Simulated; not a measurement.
# CO on MoS2 (001), part 2 of 3

The task, for MoS2: compare the adsorption sites of CO.

DFT PBE+D3(BJ), scalar-relativistic, plane waves, PAW. The steps go on from the part before.

## 4. CO put at a hollow (nearest S) site

The COD entry's cell or inner coordinates are ideal or old and differ from later refinements, so a difference from it is no clean test against experiment.

Contents of input.yaml:

```yaml
crystal:
  lattice:
    - [3.1334577141, 0.0, 0.0]
    - [-1.5667288571, 2.7136539821, 0.0]
    - [0.0, 0.0, 29.3146875005]
  atoms:
    - { symbol: S, position: [0.0, 0.0, 0.2899570394] }
    - { symbol: Mo, position: [0.6666666667, 0.3333333333, 0.3446358784] }
    - { symbol: S, position: [0.3333333333, 0.6666666667, 0.3993147174] }
    - { symbol: S, position: [0.6666666667, 0.3333333333, 0.4937580586] }
    - { symbol: Mo, position: [0.3333333333, 0.6666666667, 0.5485569681] }
    - { symbol: S, position: [0.0, 0.0, 0.6034033807] }
    - { symbol: C, position: [0.6666666667, 0.3333333333, 0.6184129216] }
    - { symbol: O, position: [0.6666666667, 0.3333333333, 0.6576424034] }
basis:
  ecutwfc: 420
kpoints:
  mp_grid: { grid: [9, 9, 1] }
hamiltonian:
  xc: pbe
  dispersion: d3bj
scf:
  occupations: { method: gaussian, width: 0.1 }
output:
  forces: true
  eigenvalues: true
relax:
  adjacent_minimum: "off"
  f_tol: 0.03
  max_steps: 70
  constraints: [{ sites: [0, 1, 2] }]
efield:
  axis: 3
  dipole_correction: true
  ramp_width: 0.04
```

Launch:

```
$ dft run input.yaml --threads 2 --pin off --max-ram 5120MiB --backend cpu --events-out ev --progress --plain --runs-dir out
```

The log of the run:

```text
Warning: RAYON_NUM_THREADS=2 ignored (pool sized by the plan → 2); use --threads N
Engine: dft, x86_64-unknown-linux-gnu
Pseudopotentials: kind: paw
Pseudopotential: S, paw, valence charge 6, recommended cutoff 420 eV (normal), S.paw
Pseudopotential: Mo, paw, valence charge 14, recommended cutoff 420 eV (normal), Mo.paw
Pseudopotential: C, paw, valence charge 4, recommended cutoff 420 eV (normal), C.paw
Pseudopotential: O, paw, valence charge 6, recommended cutoff 420 eV (normal), O.paw
Functional definition: PBE
  parameter kappa = 0.804
  parameter beta = 0.06672455060314922
  exchange = pbe_x(kappa = kappa, mu = beta*pi^2/3)
  correlation = pbe_c(beta = beta)
Crystal: 8 atoms, lattice volume = 249.266 Å³
Basis set: ecut = 420 eV, 4813 PW (Γ), exchange–correlation on 48×48×400 points (8 copies of the dense FFT grid, shifted against one another)
Bands: 39, of which v1, the nominal top of the filled ones, is band 31 counted from 1 (30 counted from 0)
Symmetry: 6 space group operations
Space group: P3m1 (ITA 156), of the structure as read, at distance tolerance 6.3e-5 Å
k-points: 12 of 81 (time reversal used)
Non-local potential: S, projectors of the file, l = 0: 2, l = 1: 2, l = 2: 2
Non-local potential: Mo, projectors of the file, l = 0: 3, l = 1: 2, l = 2: 2, l = 3: 1
Non-local potential: C, projectors of the file, l = 0: 2, l = 1: 2, l = 2: 1
Non-local potential: O, projectors of the file, l = 0: 2, l = 1: 2, l = 2: 1
PAW form: soft (Blöchl's): semilocal exchange-correlation on the pseudo side does not see the compensation charge
PAW one-centre angular grid: S, 110 points (default); XC on 64 Gauss nodes
PAW one-centre angular grid: Mo, 590 points (default); XC on 64 Gauss nodes
PAW one-centre angular grid: C, 110 points (default); XC on 64 Gauss nodes
PAW one-centre angular grid: O, 110 points (default); XC on 64 Gauss nodes
Initial density: superposition of atomic densities (neutral atoms: chi_scale 0, normalization atom), corrected by the library's trained network
Initial wavefunctions: pseudopotential atomic-orbital guess
Functional: x = pbe(κ = 0.804, μ = 0.2195149727645171), c = pbe(β = 0.06672455060314922)
SCF iter   1: F=—  HF=-14337.786401 eV  |F-HF|=—  |Δ(HF+E_count)|=         —  Δρ=1.02e-2  dr2=2.74e0  ethr=1.77e-3  p=-0.028 e·Å  D=-2.02e-2 V/Å  ΔV_dip=0.59 eV  dr2_dipole=9.99e-1  V_vac-E_F(+/−)=5.99/5.40 eV  ⟨swp⟩=9.8  Hψ=2686  notcnv=0
efield: sawtooth ramp at fractional position 0.9538 (placed from the atoms, in the widest stretch of the axis that holds none; the zero of the levels goes with the place), width 0.0400; the density the first Hamiltonian is built on has a dipole p = -0.028 e·Å; the dipole correction subtracts the counter field D = -2.02e-2 V/Å, which shifts the + side's vacuum level by +0.59 eV against the − side's; the planar-averaged density in the ramp window peaks in size at 1.2e-5 e/Å³
preconditioner: auto → LDOS  [metal: Δε(μ)=0.100 eV  Ē_g=8.336 eV  σ=0.100 eV  W_gap=0.45  n_scr=20 (ndim 8)  ℏωp=15.6 eV  f_vac=0.540  D(μ)=2.57/eV (n_scr^D=12)  β→1.0]
SCF iter   2: F=—  HF=-14337.866797 eV  |F-HF|=—  |Δ(HF+E_count)|=   8.04e-2  Δρ=1.08e-2  dr2=3.72e0  ethr=1.77e-3  p=-0.126 e·Å  D=-9.15e-2 V/Å  ΔV_dip=2.68 eV  dr2_dipole=1.06e0  V_vac-E_F(+/−)=7.76/5.08 eV  ⟨swp⟩=2.9  Hψ=868  notcnv=0  defer=16
SCF iter   3: F=—  HF=-14337.676360 eV  |F-HF|=—  |Δ(HF+E_count)|=   1.90e-1  Δρ=2.49e-3  dr2=1.16e-1  ethr=1.77e-3  p=-0.086 e·Å  D=-6.27e-2 V/Å  ΔV_dip=1.84 eV  dr2_dipole=1.52e-3  V_vac-E_F(+/−)=7.10/5.26 eV  ⟨swp⟩=1.9  Hψ=610  notcnv=0  defer=16
SCF iter   4: F=—  HF=-14337.668908 eV  |F-HF|=—  |Δ(HF+E_count)|=   7.45e-3  Δρ=1.04e-3  dr2=8.10e-3  ethr=1.88e-4  p=-0.084 e·Å  D=-6.07e-2 V/Å  ΔV_dip=1.78 eV  dr2_dipole=8.43e-4  V_vac-E_F(+/−)=6.99/5.21 eV  ⟨swp⟩=2.1  Hψ=666  notcnv=0  defer=17
SCF iter   5: F=—  HF=-14337.668138 eV  |F-HF|=—  |Δ(HF+E_count)|=   7.70e-4  Δρ=3.84e-4  dr2=3.43e-3  ethr=1.31e-5  p=-0.085 e·Å  D=-6.18e-2 V/Å  ΔV_dip=1.81 eV  dr2_dipole=1.01e-3  V_vac-E_F(+/−)=7.01/5.20 eV  ⟨swp⟩=2.0  Hψ=722  notcnv=0  defer=17
SCF iter   6: F=—  HF=-14337.668046 eV  |F-HF|=—  |Δ(HF+E_count)|=   9.20e-5  Δρ=2.33e-4  dr2=7.22e-4  ethr=5.53e-6  p=-0.085 e·Å  D=-6.16e-2 V/Å  ΔV_dip=1.81 eV  dr2_dipole=1.20e-4  V_vac-E_F(+/−)=7.01/5.20 eV  ⟨swp⟩=1.0  Hψ=445  notcnv=0  defer=17
SCF iter   7: F=—  HF=-14337.668023 eV  |F-HF|=—  |Δ(HF+E_count)|=   2.29e-5  Δρ=9.57e-5  dr2=2.39e-5  ethr=1.16e-6  p=-0.085 e·Å  D=-6.14e-2 V/Å  ΔV_dip=1.80 eV  dr2_dipole=9.53e-7  V_vac-E_F(+/−)=7.00/5.20 eV  ⟨swp⟩=2.0  Hψ=649  notcnv=0  defer=17
SCF iter   8: F=-14337.668022 eV  HF=-14337.668026 eV  |F-HF|=3.46e-6  |Δ(HF+E_count)|=   2.88e-6  Δρ=5.12e-5  dr2=7.57e-6  ethr=3.63e-8  p=-0.085 e·Å  D=-6.14e-2 V/Å  ΔV_dip=1.80 eV  dr2_dipole=6.66e-8  V_vac-E_F(+/−)=7.00/5.20 eV  ⟨swp⟩=12.1  Hψ=2466  notcnv=0
SCF 1 converged in 8 iterations: F = -14337.668022 eV  dr2 = 7.57e-6
relax step   1: F+E_penalty+E_count = -14337.66802246 eV  Δ(F+E_penalty+E_count) = +0.000e0 eV  max|allowed force component| = 7.918e0 eV/Å  Δτ_max = 0.0000 Å  (8 SCF iters, dr2 threshold 2.25e-5 eV, accepted)
Initial density: handed on by an earlier stage of this run
Initial wavefunctions: those handed on with the density
SCF iter   1: F=—  HF=-14340.053916 eV  |F-HF|=—  |Δ(HF+E_count)|=         —  Δρ=1.78e-2  dr2=2.51e0  ethr=3.10e-3  p=-0.085 e·Å  D=-6.14e-2 V/Å  ΔV_dip=1.80 eV  dr2_dipole=6.99e-1  V_vac-E_F(+/−)=6.83/5.03 eV  ⟨swp⟩=5.8  Hψ=1540  notcnv=0  defer=12
efield: sawtooth ramp at fractional position 0.9538 (handed on by an earlier solve), width 0.0400; the density the first Hamiltonian is built on has a dipole p = -0.085 e·Å; the dipole correction subtracts the counter field D = -6.14e-2 V/Å, which shifts the + side's vacuum level by +1.80 eV against the − side's; the planar-averaged density in the ramp window peaks in size at 3.1e-6 e/Å³
preconditioner: auto → LDOS  [metal: Δε(μ)=0.075 eV  Ē_g=8.968 eV  σ=0.100 eV  W_gap=0.40  n_scr=20 (ndim 8)  ℏωp=16.0 eV  f_vac=0.532  D(μ)=1.60/eV (n_scr^D=10)  β→1.0]
SCF iter   2: F=—  HF=-14339.988287 eV  |F-HF|=—  |Δ(HF+E_count)|=   6.56e-2  Δρ=1.06e-2  dr2=1.33e0  ethr=3.10e-3  p=-0.112 e·Å  D=-8.15e-2 V/Å  ΔV_dip=2.39 eV  dr2_dipole=1.79e-1  V_vac-E_F(+/−)=7.72/5.33 eV  ⟨swp⟩=2.2  Hψ=863  notcnv=0  defer=18
SCF iter   3: F=—  HF=-14339.896453 eV  |F-HF|=—  |Δ(HF+E_count)|=   9.18e-2  Δρ=2.36e-3  dr2=4.55e-2  ethr=2.15e-3  p=-0.091 e·Å  D=-6.57e-2 V/Å  ΔV_dip=1.93 eV  dr2_dipole=1.11e-2  V_vac-E_F(+/−)=7.12/5.19 eV  ⟨swp⟩=2.0  Hψ=794  notcnv=0  defer=19
SCF iter   4: F=—  HF=-14339.893508 eV  |F-HF|=—  |Δ(HF+E_count)|=   2.95e-3  Δρ=8.10e-4  dr2=7.47e-3  ethr=7.33e-5  p=-0.083 e·Å  D=-6.05e-2 V/Å  ΔV_dip=1.77 eV  dr2_dipole=8.15e-4  V_vac-E_F(+/−)=6.98/5.20 eV  ⟨swp⟩=2.1  Hψ=733  notcnv=0  defer=23
SCF iter   5: F=—  HF=-14339.892739 eV  |F-HF|=—  |Δ(HF+E_count)|=   7.69e-4  Δρ=2.10e-4  dr2=1.09e-4  ethr=1.20e-5  p=-0.087 e·Å  D=-6.29e-2 V/Å  ΔV_dip=1.84 eV  dr2_dipole=1.00e-8  V_vac-E_F(+/−)=7.05/5.20 eV  ⟨swp⟩=2.0  Hψ=673  notcnv=0  defer=23
SCF iter   6: F=-14339.892742 eV  HF=-14339.892750 eV  |F-HF|=7.57e-6  |Δ(HF+E_count)|=   1.10e-5  Δρ=7.10e-5  dr2=1.98e-5  ethr=1.61e-7  p=-0.087 e·Å  D=-6.28e-2 V/Å  ΔV_dip=1.84 eV  dr2_dipole=3.11e-6  V_vac-E_F(+/−)=7.05/5.20 eV  ⟨swp⟩=10.8  Hψ=2663  notcnv=0
SCF 2 converged in 6 iterations: F = -14339.892742 eV  dr2 = 1.98e-5
relax step   2: F+E_penalty+E_count = -14339.89274231 eV  Δ(F+E_penalty+E_count) = -2.225e0 eV  max|allowed force component| = 5.032e0 eV/Å  Δτ_max = 0.1966 Å  (6 SCF iters, dr2 threshold 1.00e-4 eV, accepted)
iter 1 solved again at ethr=1.12e-3 eV; its pass at ethr=3.10e-3 eV (dr2=6.94e-1 eV) is discarded
SCF iter   1: F=—  HF=-14341.588157 eV  |F-HF|=—  |Δ(HF+E_count)|=         —  Δρ=1.86e-2  dr2=6.91e-1  ethr=1.12e-3  p=-0.087 e·Å  D=-6.28e-2 V/Å  ΔV_dip=1.84 eV  dr2_dipole=1.68e-1  V_vac-E_F(+/−)=7.02/5.18 eV  ⟨swp⟩=1.4  Hψ=2223  notcnv=0  defer=20
efield: sawtooth ramp at fractional position 0.9538 (handed on by an earlier solve), width 0.0400; the density the first Hamiltonian is built on has a dipole p = -0.087 e·Å; the dipole correction subtracts the counter field D = -6.28e-2 V/Å, which shifts the + side's vacuum level by +1.84 eV against the − side's; the planar-averaged density in the ramp window peaks in size at 3.4e-6 e/Å³
preconditioner: auto → LDOS  [metal: Δε(μ)=0.006 eV  Ē_g=8.966 eV  σ=0.100 eV  W_gap=0.04  n_scr=20 (ndim 8)  ℏωp=16.0 eV  f_vac=0.526  D(μ)=3.56/eV (n_scr^D=14)  β→1.0]
SCF iter   2: F=—  HF=-14341.538503 eV  |F-HF|=—  |Δ(HF+E_count)|=   4.97e-2  Δρ=5.35e-3  dr2=1.03e-1  ethr=1.11e-3  p=-0.083 e·Å  D=-6.00e-2 V/Å  ΔV_dip=1.76 eV  dr2_dipole=4.11e-5  V_vac-E_F(+/−)=6.99/5.23 eV  ⟨swp⟩=3.2  Hψ=928  notcnv=0  defer=21
SCF iter   3: F=—  HF=-14341.513013 eV  |F-HF|=—  |Δ(HF+E_count)|=   2.55e-2  Δρ=2.24e-3  dr2=1.89e-2  ethr=1.66e-4  p=-0.073 e·Å  D=-5.32e-2 V/Å  ΔV_dip=1.56 eV  dr2_dipole=4.45e-4  V_vac-E_F(+/−)=6.78/5.22 eV  ⟨swp⟩=2.3  Hψ=945  notcnv=0  defer=22
SCF iter   4: F=—  HF=-14341.507698 eV  |F-HF|=—  |Δ(HF+E_count)|=   5.32e-3  Δρ=4.03e-4  dr2=5.12e-4  ethr=3.04e-5  p=-0.072 e·Å  D=-5.23e-2 V/Å  ΔV_dip=1.53 eV  dr2_dipole=2.53e-5  V_vac-E_F(+/−)=6.75/5.22 eV  ⟨swp⟩=2.3  Hψ=765  notcnv=0  defer=22
SCF iter   5: F=-14341.507568 eV  HF=-14341.507601 eV  |F-HF|=3.30e-5  |Δ(HF+E_count)|=   9.67e-5  Δρ=9.00e-5  dr2=5.35e-5  ethr=1.61e-7  p=-0.073 e·Å  D=-5.28e-2 V/Å  ΔV_dip=1.55 eV  dr2_dipole=4.95e-6  V_vac-E_F(+/−)=6.77/5.22 eV  ⟨swp⟩=12.1  Hψ=2913  notcnv=0
SCF 3 converged in 5 iterations: F = -14341.507568 eV  dr2 = 5.35e-5
relax step   3: F+E_penalty+E_count = -14341.50756790 eV  Δ(F+E_penalty+E_count) = -1.615e0 eV  max|allowed force component| = 4.056e0 eV/Å  Δτ_max = 0.1948 Å  (5 SCF iters, dr2 threshold 1.00e-4 eV, accepted)
[... from here on, the SCF cycles and remarks between the steps are left out ...]
relax step   4: F+E_penalty+E_count = -14342.15456898 eV  Δ(F+E_penalty+E_count) = -6.470e-1 eV  max|allowed force component| = 1.318e0 eV/Å  Δτ_max = 0.1947 Å  (6 SCF iters, dr2 threshold 1.00e-4 eV, accepted)
relax step   5: F+E_penalty+E_count = -14342.34062293 eV  Δ(F+E_penalty+E_count) = -1.861e-1 eV  max|allowed force component| = 5.281e-1 eV/Å  Δτ_max = 0.1943 Å  (7 SCF iters, dr2 threshold 1.00e-4 eV, accepted)
relax step   6: F+E_penalty+E_count = -14342.44102240 eV  Δ(F+E_penalty+E_count) = -1.004e-1 eV  max|allowed force component| = 1.278e0 eV/Å  Δτ_max = 0.2000 Å  (7 SCF iters, dr2 threshold 2.94e-5 eV, accepted)
relax step   7: F+E_penalty+E_count = -14342.52907743 eV  Δ(F+E_penalty+E_count) = -8.806e-2 eV  max|allowed force component| = 6.162e-1 eV/Å  Δτ_max = 0.1948 Å  (7 SCF iters, dr2 threshold 1.00e-4 eV, accepted)
relax step   8: F+E_penalty+E_count = -14342.61753376 eV  Δ(F+E_penalty+E_count) = -8.846e-2 eV  max|allowed force component| = 5.529e-1 eV/Å  Δτ_max = 0.2000 Å  (7 SCF iters, dr2 threshold 8.83e-5 eV, accepted)
relax step   9: F+E_penalty+E_count = -14342.68836956 eV  Δ(F+E_penalty+E_count) = -7.084e-2 eV  max|allowed force component| = 7.478e-1 eV/Å  Δτ_max = 0.1949 Å  (7 SCF iters, dr2 threshold 7.11e-5 eV, accepted)
relax step  10: F+E_penalty+E_count = -14342.75321637 eV  Δ(F+E_penalty+E_count) = -6.485e-2 eV  max|allowed force component| = 5.994e-1 eV/Å  Δτ_max = 0.1945 Å  (6 SCF iters, dr2 threshold 1.00e-4 eV, accepted)
relax step  11: F+E_penalty+E_count = -14342.80130248 eV  Δ(F+E_penalty+E_count) = -4.809e-2 eV  max|allowed force component| = 1.158e-1 eV/Å  Δτ_max = 0.1931 Å  (6 SCF iters, dr2 threshold 1.00e-4 eV, accepted)
relax step  12: F+E_penalty+E_count = -14342.82933478 eV  Δ(F+E_penalty+E_count) = -2.803e-2 eV  max|allowed force component| = 1.122e-1 eV/Å  Δτ_max = 0.1949 Å  (8 SCF iters, accepted)
relax step  13: F+E_penalty+E_count = -14342.84911463 eV  Δ(F+E_penalty+E_count) = -1.978e-2 eV  max|allowed force component| = 1.566e-1 eV/Å  Δτ_max = 0.1976 Å  (8 SCF iters, accepted)
relax step  14: F+E_penalty+E_count = -14342.85973497 eV  Δ(F+E_penalty+E_count) = -1.062e-2 eV  max|allowed force component| = 2.308e-2 eV/Å  Δτ_max = 0.1948 Å  (6 SCF iters, dr2 threshold 2.30e-5 eV, accepted)
relax step  15: F+E_penalty+E_count = -14342.85974168 eV  Δ(F+E_penalty+E_count) = -6.709e-6 eV  max|allowed force component| = 2.328e-2 eV/Å  Δτ_max = 0.0000 Å  (4 SCF iters, accepted)
relax step  16: F+E_penalty+E_count = -14342.86267895 eV  Δ(F+E_penalty+E_count) = -2.937e-3 eV  max|allowed force component| = 1.240e-2 eV/Å  Δτ_max = 0.1471 Å  (9 SCF iters, accepted)
SCF iter   1: F=—  HF=-14342.866273 eV  |F-HF|=—  |Δ(HF+E_count)|=         —  Δρ=5.70e-3  dr2=2.11e-2  ethr=3.25e-4  p=0.026 e·Å  D=1.88e-2 V/Å  ΔV_dip=-0.55 eV  dr2_dipole=1.12e-4  V_vac-E_F(+/−)=4.66/5.21 eV  ⟨swp⟩=3.2  Hψ=1039  notcnv=0  defer=25
efield: sawtooth ramp at fractional position 0.9538 (handed on by an earlier solve), width 0.0400; the density the first Hamiltonian is built on has a dipole p = 0.026 e·Å; the dipole correction subtracts the counter field D = 1.88e-2 V/Å, which shifts the + side's vacuum level by -0.55 eV against the − side's; the planar-averaged density in the ramp window peaks in size at 2.3e-6 e/Å³
preconditioner: auto → LDOS  [metal: Δε(μ)=0.100 eV  Ē_g=7.909 eV  σ=0.100 eV  W_gap=0.43  n_scr=20 (ndim 8)  ℏωp=15.6 eV  f_vac=0.451  D(μ)=2.13/eV (n_scr^D=10)  β→1.0]
SCF iter   2: F=—  HF=-14342.872251 eV  |F-HF|=—  |Δ(HF+E_count)|=   5.98e-3  Δρ=4.21e-3  dr2=5.12e-2  ethr=3.40e-5  p=0.018 e·Å  D=1.30e-2 V/Å  ΔV_dip=-0.38 eV  dr2_dipole=1.15e-3  V_vac-E_F(+/−)=4.83/5.21 eV  ⟨swp⟩=2.0  Hψ=858  notcnv=0  defer=24  recentre
SCF iter   3: F=—  HF=-14342.868566 eV  |F-HF|=—  |Δ(HF+E_count)|=   3.69e-3  Δρ=3.60e-3  dr2=3.20e-2  ethr=3.40e-5  p=0.035 e·Å  D=2.56e-2 V/Å  ΔV_dip=-0.75 eV  dr2_dipole=1.32e-3  V_vac-E_F(+/−)=4.46/5.21 eV  ⟨swp⟩=2.9  Hψ=755  notcnv=0  defer=24
SCF iter   4: F=—  HF=-14342.863039 eV  |F-HF|=—  |Δ(HF+E_count)|=   5.53e-3  Δρ=1.60e-4  dr2=2.66e-5  ethr=3.40e-5  p=0.026 e·Å  D=1.90e-2 V/Å  ΔV_dip=-0.56 eV  dr2_dipole=9.45e-7  V_vac-E_F(+/−)=4.66/5.21 eV  ⟨swp⟩=2.0  Hψ=731  notcnv=0  defer=23
SCF iter   5: F=—  HF=-14342.862867 eV  |F-HF|=—  |Δ(HF+E_count)|=   1.72e-4  Δρ=3.83e-5  dr2=1.65e-6  ethr=4.29e-8  p=0.026 e·Å  D=1.89e-2 V/Å  ΔV_dip=-0.55 eV  dr2_dipole=2.12e-7  V_vac-E_F(+/−)=4.66/5.21 eV  ⟨swp⟩=2.1  Hψ=711  notcnv=0  defer=23
SCF iter   6: F=-14342.862867 eV  HF=-14342.862867 eV  |F-HF|=3.72e-9  |Δ(HF+E_count)|=   1.76e-7  Δρ=8.76e-6  dr2=8.04e-8  ethr=1.61e-10  p=0.026 e·Å  D=1.89e-2 V/Å  ΔV_dip=-0.56 eV  dr2_dipole=1.16e-8  V_vac-E_F(+/−)=4.66/5.21 eV  ⟨swp⟩=9.7  Hψ=2580  notcnv=0
SCF 17 converged in 6 iterations: F = -14342.862867 eV  dr2 = 8.04e-8
relax step  17: F+E_penalty+E_count = -14342.86286675 eV  Δ(F+E_penalty+E_count) = -1.878e-4 eV  max|allowed force component| = 1.747e-2 eV/Å  Δτ_max = 0.0455 Å  (6 SCF iters, accepted)
SCF converged after 6 iterations
Free energy (F): -14342.862867 eV
Harris-Foulkes:  -14342.862867 eV  (|F-HF|=3.72e-9)
Internal energy: -14342.852222 eV  (E = F + TS)
E sigma→0 (E₀):  -14342.857545 eV
Entropy (-TS):   -0.010644 eV (-1.331 meV/atom)
Fermi energy:    2.784988 eV
Dipole field:    D = 0.018805 V/Å  (p = 0.025905 e·Å, saw-weighted, corrected)
Work function:   Φ+ = 4.6594 eV   Φ− = 5.2106 eV
Levels:          The Fermi level and band energies are counted from a zero that moves with the ramp; work functions are not
--- Per-component energies (eV) ---
  E_band       = -819.148634
  E_kinetic    = 1566.854308
  E_local      = -54356.980090  (includes V_loc(G=0)·N_el)
  E_nonlocal   = 477.124731
  E_hartree    = 26400.286396
  E_xc         = -874.375461
  E_vxc        = -957.451014  (∫ρ·V_xc dr)
  E_paw        = -9059.975118  (= ΣΔE_a)
  E_vpaw       = -348.617022  (= ΣTr[D̂ρ^β])
  E_aug_tail   = 0.002523  (compensation charges beyond the density's cutoff)
  E_efield     = 0.000244  (sawtooth field / dipole correction)
  E_vefield    = -0.642495  (∫n·V_field dr)
  E_ewald      = 21506.756283
  E_disp       = -2.546040  (pairwise vdW)
  E_smearing   = -0.010644  (= −TS)
  E_closure    = -0.000000  (closes the sum)
  Σ components = -14342.862867   (vs F -14342.862867, Δ=0.00e0)
--- Forces (eV/Å), atoms counted from 1 ---
  atom   1  S      0.00000000     0.00000000    -0.06549740
  atom   2  Mo     0.00000000     0.00000000     0.01866491
  atom   3  S     -0.00000000    -0.00000000     0.04656387
  atom   4  S      0.00000000     0.00000000    -0.00616168
  atom   5  Mo    -0.00000000     0.00000000     0.00581758
  atom   6  S     -0.00000000    -0.00000000    -0.00038282
  atom   7  C     -0.00000000    -0.00000000     0.01746762
  atom   8  O      0.00000000     0.00000000    -0.01692038
  max |Σ_I F_I| component: 4.48e-4 eV/Å
--- Band table (eV; the first three rows and the last of 12) ---
  k-point 0: bands = ["-58.8378", "-58.8367", "-32.9243", "-32.9240", "-32.7756", "-32.7756", "-32.7745", "-32.7745", "-22.3306", "-12.2635", "-12.0064", "-11.1474", "-10.8046", "-7.3895", "-4.0684", "-3.9976", "-3.9976", "-3.4626", "-2.9180", "-0.8357", "-0.8357", "-0.8181", "-0.8181", "-0.7622", "0.5142", "1.6340", "2.0533", "2.0533", "2.0652", "2.0652", "2.4719", "2.7832", "2.7832", "2.8830", "2.8830", "6.0930", "6.0930", "6.1933", "6.1933"]
  k-point 1: bands = ["-58.8325", "-58.8313", "-32.9142", "-32.9139", "-32.8269", "-32.8258", "-32.7873", "-32.7862", "-22.3055", "-12.0640", "-11.8067", "-11.0618", "-10.7402", "-7.3376", "-4.3135", "-4.0376", "-3.8089", "-3.2149", "-2.6965", "-1.7104", "-1.3798", "-0.7332", "-0.7076", "-0.0304", "0.7200", "0.9924", "1.0961", "1.4728", "1.5225", "1.7083", "2.1777", "3.0546", "3.2951", "3.3230", "3.3959", "5.5786", "5.6830", "5.9777", "6.1365"]
  k-point 2: bands = ["-58.8190", "-58.8178", "-32.9552", "-32.9542", "-32.8883", "-32.8879", "-32.8167", "-32.8157", "-22.2412", "-11.5187", "-11.2658", "-10.8220", "-10.5618", "-7.2039", "-4.8437", "-4.1369", "-3.2624", "-2.8063", "-2.4683", "-2.1017", "-1.8734", "-1.0530", "-0.8935", "-0.6471", "-0.5999", "0.4161", "0.8244", "1.0266", "1.1003", "1.4229", "1.6543", "3.2391", "3.6510", "3.6794", "3.8065", "5.2365", "5.3433", "5.7375", "5.9404"]
  k-point 11: bands = ["-58.7864", "-58.7852", "-33.0727", "-33.0727", "-33.0718", "-33.0717", "-32.8263", "-32.8259", "-22.0825", "-9.8869", "-9.8833", "-9.8411", "-9.8305", "-6.8721", "-5.1375", "-5.1368", "-3.0181", "-2.8437", "-2.8176", "-2.7062", "-2.7042", "-2.6828", "-1.4121", "-1.4054", "-1.3410", "-1.0461", "-1.0102", "-0.6107", "-0.6058", "3.0624", "3.3447", "3.3542", "3.5316", "3.9360", "3.9392", "4.3818", "4.4224", "5.9101", "6.1588"]
--- Relaxed structure (17 steps of the walk, 17 accepted, 0 SCFs on fresh bases) ---
  F+E_penalty+E_count = -14342.86286675 eV   max|allowed force component| = 1.747e-2 eV/Å
  atoms:
    - { symbol: S, position: [-3.238150488543893e-17, -1.8503717076008884e-17, 0.2899570394] }
    - { symbol: Mo, position: [0.6666666666666666, 0.33333333333333337, 0.34463587839999993] }
    - { symbol: S, position: [0.33333333333333326, 0.6666666666666667, 0.39931471739999996] }
    - { symbol: S, position: [0.6666666666666666, 0.33333333333333337, 0.49356354782613604] }
    - { symbol: Mo, position: [0.33333333333333326, 0.6666666666666667, 0.5483158290708219] }
    - { symbol: S, position: [-3.238150488543892e-17, -1.8224287445133567e-17, 0.6029998356210128] }
    - { symbol: C, position: [0.6666666666666666, 0.33333333333333337, 0.7093140529622916] }
    - { symbol: O, position: [0.6666666666666666, 0.33333333333333337, 0.7480585418823076] }
```

Run time: 95 s. Hardware: 2 threads of Intel Xeon Platinum 8259CL at 2.50GHz (Skylake/Cascade Lake), shared host; peak memory 0.65 GiB.

Step by step:

```
step  E - E(step 1) (eV/cell)  largest force component (eV/Å)
   1                   0.0000                          7.9179
   2                  -2.2247                          5.0317
   3                  -3.8395                          4.0558
   4                  -4.4865                          1.3175
   5                  -4.6726                          0.5281
   6                  -4.7730                          1.2780
   7                  -4.8611                          0.6162
   8                  -4.9495                          0.5529
   9                  -5.0203                          0.7478
  10                  -5.0852                          0.5994
  11                  -5.1333                          0.1158
  12                  -5.1613                          0.1122
  13                  -5.1811                          0.1566
  14                  -5.1917                          0.0231
  15                  -5.1917                          0.0233
  16                  -5.1947                          0.0124
  17                  -5.1948                          0.0175
```

Step 1 is the start.

From the log: work function 4.66 eV (top face), 5.21 eV (bottom face); dipole along +c 0.026 e·Å per cell.

(Part 2 of 3 ends here.)
